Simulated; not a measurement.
# Nb2InSe: a closer look at a trial structure, part 2 of 2

This session takes a relaxed cell of Nb2InSe and sets out to compute bands, density of states and charges, tighten the relaxation, compute its phonons and see how the gap depends on the level of theory.

DFT PBE, scalar-relativistic, plane waves, PAW.

### 5 Phonon dispersion

File input.yaml:

```yaml
crystal:
  lattice:
    - [3.2308727535, 0.0, 0.0]
    - [-1.6154363767, 2.7980178809, 0.0]
    - [0.0, 0.0, 8.4454228046]
  atoms:
    - { symbol: Nb, position: [0.6666666667, 0.3333333333, 0.7188394755] }
    - { symbol: Nb, position: [0.6666666667, 0.3333333333, 0.2811605245] }
    - { symbol: In, position: [0.0, 0.0, 0.0] }
    - { symbol: Se, position: [0.3333333333, 0.6666666667, 0.5] }
basis:
  ecutwfc: 420
kpoints:
  mp_grid: { grid: [18, 18, 6] }
hamiltonian:
  xc: pbe
scf:
  occupations: { method: fermi_dirac, width: 0.15 }
output:
  eigenvalues: true
phonons:
  method: dfpt
  eigenvectors: true
  qmesh: [3, 3, 1]
  temperatures: { t_max: 1000, t_step: 100 }
  qpath:
    path:
      - [[0.0, 0.0, 0.0], [0.5, 0.0, 0.0], [0.33333333, 0.33333333, 0.0], [0.0, 0.0, 0.0], [0.0, 0.0, 0.5], [0.5, 0.0, 0.5], [0.33333333, 0.33333333, 0.5], [0.0, 0.0, 0.5]]
      - [[0.5, 0.0, 0.5], [0.5, 0.0, 0.0]]
      - [[0.33333333, 0.33333333, 0.5], [0.33333333, 0.33333333, 0.0]]
    npoints: 8
```

On the command line:

```console
$ dft run input.yaml --threads 1 --pin off --max-ram 2560MiB --backend cpu --events-out ev --progress --plain --runs-dir out
```

Standard output:

```text
Warning: RAYON_NUM_THREADS=1 ignored (pool sized by the plan → 1); use --threads N
band count auto-derived: 34 (N_el = 55.0; filled up to band 28; 33 by the electrons, moments and atoms)
[... 10 set-up lines as earlier in the session ...]
Crystal: 4 atoms, lattice volume = 76.347 Å³
Basis set: ecut = 420 eV, 1505 PW (Γ), exchange–correlation on 48×48×120 points (8 copies of the dense FFT grid, shifted against one another)
Bands: 34, of which v1, the nominal top of the filled ones, is band 28 counted from 1 (27 counted from 0)
[... 1 set-up line as earlier in the session ...]
k-points: 148 of 1944 (time reversal used)
[... 10 set-up lines as earlier in the session ...]
SCF iter   1: F=—  HF=-20172.676817 eV  |F-HF|=—  |Δ(HF+E_count)|=         —  Δρ=4.51e-3  dr2=1.82e-2  ethr=1.77e-3  ⟨swp⟩=5.6  Hψ=21262  notcnv=0
preconditioner: auto → Kerker (q_TF=auto, 2.583 Å⁻¹)  [metal: Δε(μ)=0.004 eV  Ē_g=9.926 eV  σ=0.150 eV  W_gap=0.01  n_scr=24 (ndim 8)  ℏωp=22.9 eV  f_vac=0.000  D(μ)=2.57/eV (n_scr^D=24)]
SCF iter   2: F=—  HF=-20172.674900 eV  |F-HF|=—  |Δ(HF+E_count)|=   1.92e-3  Δρ=2.61e-3  dr2=6.50e-3  ethr=3.32e-5  ⟨swp⟩=1.1  Hψ=6278  notcnv=0
SCF iter   3: F=—  HF=-20172.673889 eV  |F-HF|=—  |Δ(HF+E_count)|=   1.01e-3  Δρ=4.17e-4  dr2=2.50e-4  ethr=1.18e-5  ⟨swp⟩=2.0  Hψ=6377  notcnv=0
SCF iter   4: F=—  HF=-20172.673820 eV  |F-HF|=—  |Δ(HF+E_count)|=   6.88e-5  Δρ=1.80e-4  dr2=3.45e-5  ethr=4.55e-7  ⟨swp⟩=2.0  Hψ=8705  notcnv=0
SCF iter   5: F=—  HF=-20172.673804 eV  |F-HF|=—  |Δ(HF+E_count)|=   1.57e-5  Δρ=7.07e-5  dr2=7.40e-6  ethr=6.28e-8  ⟨swp⟩=2.0  Hψ=8730  notcnv=0
SCF iter   6: F=—  HF=-20172.673804 eV  |F-HF|=—  |Δ(HF+E_count)|=   1.00e-7  Δρ=1.71e-5  dr2=7.15e-7  ethr=1.34e-8  ⟨swp⟩=2.0  Hψ=5859  notcnv=0
SCF iter   7: F=—  HF=-20172.673804 eV  |F-HF|=—  |Δ(HF+E_count)|=   5.17e-8  Δρ=4.51e-6  dr2=8.78e-8  ethr=1.30e-9  ⟨swp⟩=2.1  Hψ=6018  notcnv=0
SCF iter   8: F=—  HF=-20172.673804 eV  |F-HF|=—  |Δ(HF+E_count)|=   1.03e-8  Δρ=1.50e-6  dr2=7.82e-9  ethr=1.60e-10  ⟨swp⟩=2.0  Hψ=5875  notcnv=0
SCF iter   9: F=—  HF=-20172.673804 eV  |F-HF|=—  |Δ(HF+E_count)|=  9.42e-10  Δρ=4.29e-7  dr2=2.27e-10  ethr=1.42e-11  ⟨swp⟩=2.0  Hψ=6718  notcnv=0
SCF iter  10: F=-20172.673804 eV  HF=-20172.673804 eV  |F-HF|=3.64e-12  |Δ(HF+E_count)|=  1.09e-11  Δρ=9.88e-8  dr2=9.54e-12  ethr=1.00e-12  ⟨swp⟩=4.8  Hψ=24140  notcnv=0
SCF 1 converged in 10 iterations: F = -20172.673804 eV  dr2 = 9.54e-12
phonons: the bands overlap, so this run is a metal and interpolates without the dipole-dipole term. If the crystal is really an insulator or semiconductor, its LO-TO splitting is missing
NSCF: frozen V_eff on 148 k-points
NSCF: frozen V_eff on 524 k-points
DFPT response loops at q = (0, 0, 0) (fractional): preconditioner auto → Kerker (q_TF=auto, 2.583 Å⁻¹) (partly filled bands, converged f_vac=0.000); β = 1.00, the filter's whole step (`scf.mixing.beta` (0.50) is not read by the response loops under this deck's `scf.mixing.preconditioner`; to damp them name `kerker` or `kerker_dos`, under which they read `scf.mixing.beta`, and type it under 1.00, their step now; both keys bind the ground state too); Broyden in place of MSR1
the response loops of the zone centre start from zero, take more passes and end by a threshold: the memory limit or budget leaves too little room for the subspace of the ground state's own states beside the solves, or none could be made (phonons.method)
NSCF: frozen V_eff on 2052 k-points
NSCF: frozen V_eff on 2052 k-points
phonons.qmesh, q = [0.0000, 0.3333, 0.0000]: its response loops start from zero, take more passes and end by a threshold: the memory limit or budget leaves too little room for the subspace of the ground state's own states beside the solves, or none could be made (phonons.method)
NSCF: frozen V_eff on 2052 k-points
```

Wall time 59 min (1 thread of Arm Neoverse N1, shared host).

The run hit its time limit, so its numbers aren't used.

### 6 Phonons at the zone centre

Changes to input.yaml since step 5:

```diff
@@ -23,9 +23 @@
   eigenvectors: true
-  qmesh: [3, 3, 1]
-  temperatures: { t_max: 1000, t_step: 100 }
-  qpath:
-    path:
-      - [[0.0, 0.0, 0.0], [0.5, 0.0, 0.0], [0.33333333, 0.33333333, 0.0], [0.0, 0.0, 0.0], [0.0, 0.0, 0.5], [0.5, 0.0, 0.5], [0.33333333, 0.33333333, 0.5], [0.0, 0.0, 0.5]]
-      - [[0.5, 0.0, 0.5], [0.5, 0.0, 0.0]]
-      - [[0.33333333, 0.33333333, 0.5], [0.33333333, 0.33333333, 0.0]]
-    npoints: 8
```

On the command line:

```console
$ dft run input.yaml --threads 1 --pin off --max-ram 2560MiB --backend cpu --events-out ev --progress --plain --runs-dir out
```

Standard output:

```text
Warning: RAYON_NUM_THREADS=1 ignored (pool sized by the plan → 1); use --threads N
band count auto-derived: 34 (N_el = 55.0; filled up to band 28; 33 by the electrons, moments and atoms)
[... 10 set-up lines as earlier in the session ...]
Crystal: 4 atoms, lattice volume = 76.347 Å³
Basis set: ecut = 420 eV, 1505 PW (Γ), exchange–correlation on 48×48×120 points (8 copies of the dense FFT grid, shifted against one another)
Bands: 34, of which v1, the nominal top of the filled ones, is band 28 counted from 1 (27 counted from 0)
[... 1 set-up line as earlier in the session ...]
k-points: 524 of 1944 (irreducible under 2 space group operations, time reversal used)
[... 10 set-up lines as earlier in the session ...]
SCF iter   1: F=—  HF=-20172.676861 eV  |F-HF|=—  |Δ(HF+E_count)|=         —  Δρ=4.51e-3  dr2=1.82e-2  ethr=1.77e-3  ⟨swp⟩=5.6  Hψ=75581  notcnv=0
preconditioner: auto → Kerker (q_TF=auto, 2.583 Å⁻¹)  [metal: Δε(μ)=0.004 eV  Ē_g=9.926 eV  σ=0.150 eV  W_gap=0.01  n_scr=24 (ndim 8)  ℏωp=22.9 eV  f_vac=0.000  D(μ)=2.57/eV (n_scr^D=24)]
SCF iter   2: F=—  HF=-20172.674902 eV  |F-HF|=—  |Δ(HF+E_count)|=   1.96e-3  Δρ=2.61e-3  dr2=6.51e-3  ethr=3.31e-5  ⟨swp⟩=1.1  Hψ=22175  notcnv=0
SCF iter   3: F=—  HF=-20172.673888 eV  |F-HF|=—  |Δ(HF+E_count)|=   1.01e-3  Δρ=4.16e-4  dr2=2.48e-4  ethr=1.18e-5  ⟨swp⟩=2.0  Hψ=22406  notcnv=0
SCF iter   4: F=—  HF=-20172.673821 eV  |F-HF|=—  |Δ(HF+E_count)|=   6.73e-5  Δρ=1.78e-4  dr2=3.39e-5  ethr=4.51e-7  ⟨swp⟩=2.0  Hψ=30864  notcnv=0
SCF iter   5: F=—  HF=-20172.673805 eV  |F-HF|=—  |Δ(HF+E_count)|=   1.58e-5  Δρ=7.03e-5  dr2=7.37e-6  ethr=6.17e-8  ⟨swp⟩=2.0  Hψ=30921  notcnv=0
SCF iter   6: F=—  HF=-20172.673804 eV  |F-HF|=—  |Δ(HF+E_count)|=   1.62e-6  Δρ=1.72e-5  dr2=7.21e-7  ethr=1.34e-8  ⟨swp⟩=2.0  Hψ=20657  notcnv=0
SCF iter   7: F=—  HF=-20172.673804 eV  |F-HF|=—  |Δ(HF+E_count)|=   7.19e-7  Δρ=4.53e-6  dr2=8.83e-8  ethr=1.31e-9  ⟨swp⟩=2.0  Hψ=20859  notcnv=0
SCF iter   8: F=—  HF=-20172.673804 eV  |F-HF|=—  |Δ(HF+E_count)|=   1.02e-8  Δρ=1.50e-6  dr2=7.77e-9  ethr=1.61e-10  ⟨swp⟩=2.0  Hψ=20331  notcnv=0
SCF iter   9: F=—  HF=-20172.673804 eV  |F-HF|=—  |Δ(HF+E_count)|=  9.17e-10  Δρ=4.28e-7  dr2=2.24e-10  ethr=1.41e-11  ⟨swp⟩=2.0  Hψ=22918  notcnv=0
SCF iter  10: F=-20172.673804 eV  HF=-20172.673804 eV  |F-HF|=7.28e-12  |Δ(HF+E_count)|=  1.09e-11  Δρ=9.82e-8  dr2=9.26e-12  ethr=1.00e-12  ⟨swp⟩=4.8  Hψ=86491  notcnv=0
SCF 1 converged in 10 iterations: F = -20172.673804 eV  dr2 = 9.26e-12
DFPT response loops at Γ: preconditioner auto → Kerker (q_TF=auto, 2.583 Å⁻¹) (partly filled bands, converged f_vac=0.000); β = 1.00, the filter's whole step (`scf.mixing.beta` (0.50) is not read by the response loops under this deck's `scf.mixing.preconditioner`; to damp them name `kerker` or `kerker_dos`, under which they read `scf.mixing.beta`, and type it under 1.00, their step now; both keys bind the ground state too); Broyden in place of MSR1
the response loops of the zone centre start from zero, take more passes and end by a threshold: the memory limit or budget leaves too little room for the subspace of the ground state's own states beside the solves, or none could be made (phonons.method)
```

It took 20 min on 1 thread of Arm Neoverse N1, shared host.

It was stopped at the time limit.

### 7 Level of theory: PBEsol

File input.yaml:

```yaml
crystal:
  lattice:
    - [3.2221014086, 0.0, 0.0]
    - [-1.6110507043, 2.7904216734, 0.0]
    - [0.0, 0.0, 8.4680939954]
  atoms:
    - { symbol: Nb, position: [0.6666666667, 0.3333333333, 0.7191699779] }
    - { symbol: Nb, position: [0.6666666667, 0.3333333333, 0.2808300221] }
    - { symbol: In, position: [0.0, 0.0, 0.0] }
    - { symbol: Se, position: [0.3333333333, 0.6666666667, 0.5] }
basis:
  ecutwfc: 420
kpoints:
  mp_grid: { grid: [18, 18, 6] }
  band_path:
    path:
      - [[0.0, 0.0, 0.0], [0.5, 0.0, 0.0], [0.33333333, 0.33333333, 0.0], [0.0, 0.0, 0.0], [0.0, 0.0, 0.5], [0.5, 0.0, 0.5], [0.33333333, 0.33333333, 0.5], [0.0, 0.0, 0.5]]
      - [[0.5, 0.0, 0.5], [0.5, 0.0, 0.0]]
      - [[0.33333333, 0.33333333, 0.5], [0.33333333, 0.33333333, 0.0]]
    npoints: 14
hamiltonian:
  xc: pbesol
scf:
  occupations: { method: gaussian, width: 0.1 }
  n_extra_bands: 10
output:
  forces: true
  stress: true
  eigenvalues: true
  populations: true
  dos: { projected: true, de: 0.02, nscf_kmesh: { grid: [22, 22, 8] } }
  bader: true
  write_density: true
  write_potential: true
  elf: true
  volumetric_format: npy
```

On the command line:

```console
$ dft run input.yaml --threads 1 --pin off --max-ram 2560MiB --backend cpu --events-out ev --progress --plain --runs-dir out
```

Standard output:

```text
Warning: RAYON_NUM_THREADS=1 ignored (pool sized by the plan → 1); use --threads N
scf.n_extra_bands = 10 over 28 filled bands (N_el = 55.0): the run solves 38 bands
[... 6 set-up lines as earlier in the session ...]
  exchange = pbesol_x
  correlation = pbesol_c
Crystal: 4 atoms, lattice volume = 76.137 Å³
Basis set: ecut = 420 eV, 1505 PW (Γ), exchange–correlation on 48×48×120 points (8 copies of the dense FFT grid, shifted against one another)
Bands: 38, of which v1, the nominal top of the filled ones, is band 28 counted from 1 (27 counted from 0)
[... 2 set-up lines as earlier in the session ...]
k-points: 148 of 1944 (time reversal used)
[... 4 set-up lines as earlier in the session ...]
PAW frozen core: Nb, regenerated for the run's functional, and the local potential with it (the file was generated under x = pbe(κ = 0.804, μ = 0.2195149727645171), c = pbe(β = 0.06672455060314922))
PAW frozen core: In, regenerated for the run's functional, and the local potential with it (the file was generated under x = pbe(κ = 0.804, μ = 0.2195149727645171), c = pbe(β = 0.06672455060314922))
PAW frozen core: Se, regenerated for the run's functional, and the local potential with it (the file was generated under x = pbe(κ = 0.804, μ = 0.2195149727645171), c = pbe(β = 0.06672455060314922))
[... 5 set-up lines as earlier in the session ...]
Functional: x = pbesol(κ = 0.804, μ = 0.12345679012345678), c = pbesol(β = 0.046)
SCF iter   1: F=—  HF=-19941.880398 eV  |F-HF|=—  |Δ(HF+E_count)|=         —  Δρ=5.86e-3  dr2=3.37e-2  ethr=1.77e-3  ⟨swp⟩=6.0  Hψ=24581  notcnv=0  defer=5
preconditioner: auto → Kerker (q_TF=auto, 2.584 Å⁻¹)  [metal: Δε(μ)=0.005 eV  Ē_g=11.474 eV  σ=0.100 eV  W_gap=0.03  n_scr=24 (ndim 8)  ℏωp=22.9 eV  f_vac=0.000  D(μ)=2.78/eV (n_scr^D=24)]
SCF iter   2: F=—  HF=-19941.875291 eV  |F-HF|=—  |Δ(HF+E_count)|=   5.11e-3  Δρ=3.33e-3  dr2=1.22e-2  ethr=6.14e-5  ⟨swp⟩=1.0  Hψ=6815  notcnv=0  defer=14
SCF iter   3: F=—  HF=-19941.872747 eV  |F-HF|=—  |Δ(HF+E_count)|=   2.54e-3  Δρ=4.36e-4  dr2=2.60e-4  ethr=2.22e-5  ⟨swp⟩=2.0  Hψ=6227  notcnv=0  defer=14
SCF iter   4: F=—  HF=-19941.872675 eV  |F-HF|=—  |Δ(HF+E_count)|=   7.26e-5  Δρ=1.35e-4  dr2=2.69e-5  ethr=4.73e-7  ⟨swp⟩=2.5  Hψ=8946  notcnv=0  defer=14
SCF iter   5: F=—  HF=-19941.872664 eV  |F-HF|=—  |Δ(HF+E_count)|=   1.08e-5  Δρ=5.01e-5  dr2=2.50e-6  ethr=4.89e-8  ⟨swp⟩=2.0  Hψ=8886  notcnv=0  defer=14
SCF iter   6: F=—  HF=-19941.872663 eV  |F-HF|=—  |Δ(HF+E_count)|=   1.07e-6  Δρ=1.28e-5  dr2=1.34e-7  ethr=4.54e-9  ⟨swp⟩=2.0  Hψ=8984  notcnv=0  defer=14
SCF iter   7: F=-19941.872663 eV  HF=-19941.872663 eV  |F-HF|=2.20e-9  |Δ(HF+E_count)|=   8.93e-8  Δρ=4.15e-6  dr2=1.12e-8  ethr=1.82e-10  ⟨swp⟩=12.1  Hψ=35700  notcnv=0
SCF 1 converged in 7 iterations: F = -19941.872663 eV  dr2 = 1.12e-8
NSCF: frozen V_eff on 129 k-points
NSCF: frozen V_eff on 260 k-points
SCF converged after 7 iterations
Free energy (F): -19941.872663 eV
Harris-Foulkes:  -19941.872663 eV  (|F-HF|=2.20e-9)
Internal energy: -19941.859096 eV  (E = F + TS)
E sigma→0 (E₀):  -19941.865879 eV
Entropy (-TS):   -0.013567 eV (-3.392 meV/atom)
Fermi energy:    15.588881 eV
--- Per-component energies (eV) ---
  E_band       = -458.341151
  E_kinetic    = 1150.212243
  E_local      = -4887.421804  (includes V_loc(G=0)·N_el)
  E_nonlocal   = 19.096485
  E_hartree    = 2092.829647
  E_xc         = -666.315567
  E_vxc        = -623.858087  (∫ρ·V_xc dr)
  E_paw        = -11987.326102  (= ΣΔE_a)
  E_vpaw       = -302.027390  (= ΣTr[D̂ρ^β])
  E_aug_tail   = -0.000572  (compensation charges beyond the density's cutoff)
  E_ewald      = -5664.555197
  E_core_change = 1.621771  (= ΣΔE_core)
  E_smearing   = -0.013567  (= −TS)
  E_closure    = 0.000000  (closes the sum)
  Σ components = -19941.872663   (vs F -19941.872663, Δ=0.00e0)
--- Forces (eV/Å), atoms counted from 1 ---
  atom   1  Nb     0.00000000     0.00000000    -0.11700932
  atom   2  Nb     0.00000000     0.00000000     0.11700932
  atom   3  In     0.00000000    -0.00000000     0.00000000
  atom   4  Se    -0.00000000     0.00000000     0.00000000
  max |Σ_I F_I| component: 7.40e-17 eV/Å
--- Stress (GPa, compression-positive) ---
       -5.078921      -0.000000       0.000000
       -0.000000      -5.078921       0.000000
        0.000000       0.000000      -5.814860
  P = ⅓ Tr σ = -5.3242 GPa (-53.242 kbar)
--- Band table (eV; the first three rows and the last of 148) ---
  k-point 0: bands = ["-39.6113", "-39.6081", "-33.4488", "-33.4488", "-33.4454", "-33.4454", "-33.4432", "-15.9380", "-15.8525", "-15.4174", "-15.4174", "-15.4126", "-15.4126", "-0.2540", "1.2644", "1.2722", "1.2722", "1.5391", "1.5391", "7.0734", "8.4539", "12.3899", "13.2664", "13.2664", "13.3793", "14.8601", "15.3203", "15.3203", "15.9965", "15.9965", "16.9836", "16.9836", "18.4280", "18.4280", "19.4329", "22.7480", "24.7214", "25.6022"]
  k-point 1: bands = ["-39.6112", "-39.6081", "-33.4488", "-33.4488", "-33.4454", "-33.4454", "-33.4432", "-15.9369", "-15.8537", "-15.4174", "-15.4174", "-15.4126", "-15.4126", "-0.2520", "1.2638", "1.2722", "1.2722", "1.5391", "1.5391", "6.9707", "8.6560", "12.1107", "13.2733", "13.2733", "13.5383", "14.8227", "15.3019", "15.3019", "15.9946", "15.9946", "16.9732", "16.9732", "18.4687", "18.4687", "19.6868", "22.5853", "24.6727", "25.5560"]
  k-point 2: bands = ["-39.6112", "-39.6081", "-33.4488", "-33.4488", "-33.4454", "-33.4454", "-33.4432", "-15.9345", "-15.8561", "-15.4174", "-15.4174", "-15.4126", "-15.4126", "-0.2480", "1.2627", "1.2722", "1.2722", "1.5391", "1.5391", "6.8107", "9.0589", "11.6181", "13.2873", "13.2873", "13.7531", "14.7464", "15.2652", "15.2652", "15.9910", "15.9910", "16.9547", "16.9547", "18.5481", "18.5481", "20.3558", "22.0723", "24.4921", "25.4736"]
  k-point 147: bands = ["-39.5531", "-39.5511", "-33.4505", "-33.4494", "-33.4421", "-33.4419", "-33.4402", "-15.8194", "-15.7656", "-15.7575", "-15.7423", "-15.7348", "-15.7249", "1.3373", "1.3631", "1.4026", "1.4248", "1.5462", "1.6092", "8.9651", "9.3885", "10.0924", "11.9334", "13.2458", "13.7754", "13.8402", "14.5563", "14.7102", "17.1606", "17.3277", "17.6155", "17.6506", "17.8176", "18.5378", "20.7793", "21.2723", "21.6567", "22.5289"]
--- Löwdin populations: 4 sites ---
  site symbol       q [e]
     0     Nb     12.8635
     1     Nb     12.8635
     2     In     13.2083
     3     Se     15.8617
  spilling = 0.003689 (of n_electrons = 55.000000)
--- Bader charges: 4 sites ---
  site symbol  charge [e]  shift [e]
     0     Nb      0.6612     0.0006
     1     Nb      0.6612     0.0006
     2     In     -0.3530     0.0000
     3     Se     -0.9694     0.0012
  estimated error of the sums over rays = 4.6e-4 e
```

It took 4 min on 1 thread of Arm Neoverse N1, shared host; peak memory 0.72 GiB.

Per atom:

```
atom  Löwdin electrons  Bader charge (e)  Bader volume (Å³)
 Nb1             12.86             +0.66               17.6
 Nb2             12.86             +0.66               17.6
 In3             13.21             -0.35               22.2
 Se4             15.86             -0.97               18.7
```

The Löwdin counts miss 0.20 of the 55 electrons, which the atomic orbitals do not span, so they are no charges.

From bands.tsv, the levels nearest the Fermi level at the path's corners, in eV from the Fermi level:

```
point  band 25  band 26  band 27  band 28  band 29  band 30  band 31  band 32
    Γ    -2.21    -0.73    -0.27    -0.27     0.41     0.41     1.40     1.40
    M    -2.49    -2.36    -1.16     0.64     0.78     2.35     2.52     3.12
    K    -1.80    -1.33    -1.04    -0.70     0.86     0.90     0.99     2.82
    Γ    -2.21    -0.73    -0.27    -0.27     0.41     0.41     1.40     1.40
    A    -1.75    -0.88    -0.34    -0.34     0.40     0.40     1.36     1.36
    L    -2.67    -1.82    -1.56     0.30     1.31     2.16     2.92     3.12
    H    -1.81    -1.75    -1.03    -0.88     1.57     1.74     2.03     2.06
    A    -1.75    -0.88    -0.34    -0.34     0.40     0.40     1.36     1.36
    L    -2.67    -1.82    -1.56     0.30     1.31     2.16     2.92     3.12
    M    -2.49    -2.36    -1.16     0.64     0.78     2.35     2.52     3.12
    H    -1.81    -1.75    -1.03    -0.88     1.57     1.74     2.03     2.06
    K    -1.80    -1.33    -1.04    -0.70     0.86     0.90     0.99     2.82
```

Counts of states by energy window (eV from the Fermi level), total and by projection:

```csv
from,to,total,Nb 5s,Nb 4d,In 5s,In 5p,Se 4p
-8,-7,1.00,0.10,0.16,0.17,0.12,0.41
-7,-6,1.49,0.15,0.29,0.12,0.11,0.76
-6,-5,2.52,0.10,0.72,0.19,0.15,1.28
-5,-4,1.14,0.03,0.29,0.21,0.12,0.43
-4,-3,1.56,0.06,0.56,0.11,0.17,0.62
-3,-2,2.92,0.17,1.70,0.07,0.52,0.37
-2,-1,4.01,0.10,2.94,0.05,0.64,0.15
-1,0,2.11,0.03,1.83,0.02,0.11,0.06
0,1,3.30,0.06,2.90,0.02,0.12,0.09
1,2,3.32,0.06,2.62,0.09,0.19,0.17
2,3,3.39,0.08,2.33,0.12,0.30,0.33
3,4,3.23,0.13,1.76,0.24,0.44,0.48
4,5,1.69,0.24,0.51,0.19,0.33,0.17
```

The solved bands begin to run out at 5.7 eV, so nothing above is shown.

Below -8 eV lie 38 or so more states.

Density in a lattice plane of the grid's cell (edges 3.22 and 8.47 Å, at 0.333 of the third edge), which holds Nb.

Values in e/Å³, 12 rows by 6 columns:
```
0.24 0.30 0.23 0.17 0.16 0.17
0.19 0.17 0.19 0.39 0.74 0.39
0.40 0.20 0.43 3.32 5.01 3.36
0.34 0.21 0.36 2.44 4.59 2.44
0.32 0.38 0.33 0.29 0.34 0.29
0.45 0.61 0.46 0.24 0.17 0.23
0.32 0.38 0.33 0.29 0.34 0.29
0.34 0.21 0.36 2.44 4.59 2.44
0.40 0.20 0.43 3.32 5.01 3.36
0.19 0.17 0.19 0.39 0.74 0.39
0.24 0.30 0.23 0.17 0.16 0.17
0.41 0.71 0.38 0.18 0.15 0.19
```
Columns run along the first of these edges and rows up along the second, over one cell in 6 and 12 even steps from the bottom left corner. Atoms in the plane (fractional): Nb at (0.67, 0.72), Nb at (0.67, 0.28).

ELF in the same plane.

Ten even steps from '0' (0.14) to '9' (0.78):
```
1111133432
2222222222
2442001100
0331058962
1231597597
1120595387
0220169983
3664101200
7887520014
8888631025
7887520014
3664101200
0220169983
1120595387
1231597597
0331058962
2442001100
2222222222
1111133432
1111123421
```
Columns run along the first of these edges and rows up along the second, over one cell in 10 and 20 even steps from the bottom left corner. Atoms in the plane (fractional): Nb at (0.67, 0.72), Nb at (0.67, 0.28).

Both are smooth fields of the valence electrons: close to the nuclei they are not physical.

Maxima of ELF outside the ion cores: 0.79 in the shell around Se, 0.8 Å from Se; 0.57 between the atoms, 1.8 Å from In.

### 8 Comparison of the levels of theory

```
 level  gap (eV)  pressure (GPa)  CPU time  against the first
   PBE      0.00             0.0     4 min                × 1
PBEsol      0.00            -5.3     4 min                × 1
```

All at the geometry relaxed with the first.

### 9 What came out

What follows sums up all 2 parts.

| quantity | value |
| --- | --- |
| gap | none (metal) |
| states at the Fermi level | 2.60 per eV per cell |
| Bader charges | Nb +0.67, In -0.36, Se -0.99 e |
| gap (PBEsol) | none (metal) |
| states at the Fermi level (PBEsol) | 2.59 per eV per cell |
| Bader charges (PBEsol) | Nb +0.66, In -0.35, Se -0.97 e |

**Reading.** There is no gap at this level. Of the projected weight within 0.25 eV of the Fermi level, the largest part is Nb 4d (90 %). Bader charges reach 1.0 e, so charge transfer in this metal is moderate. All levels find a metal. At this fixed cell PBEsol gives -5.3 GPa, so it would relax to a smaller volume. Spin polarisation is off in the runs that give these values; a magnetic solution could lie lower.
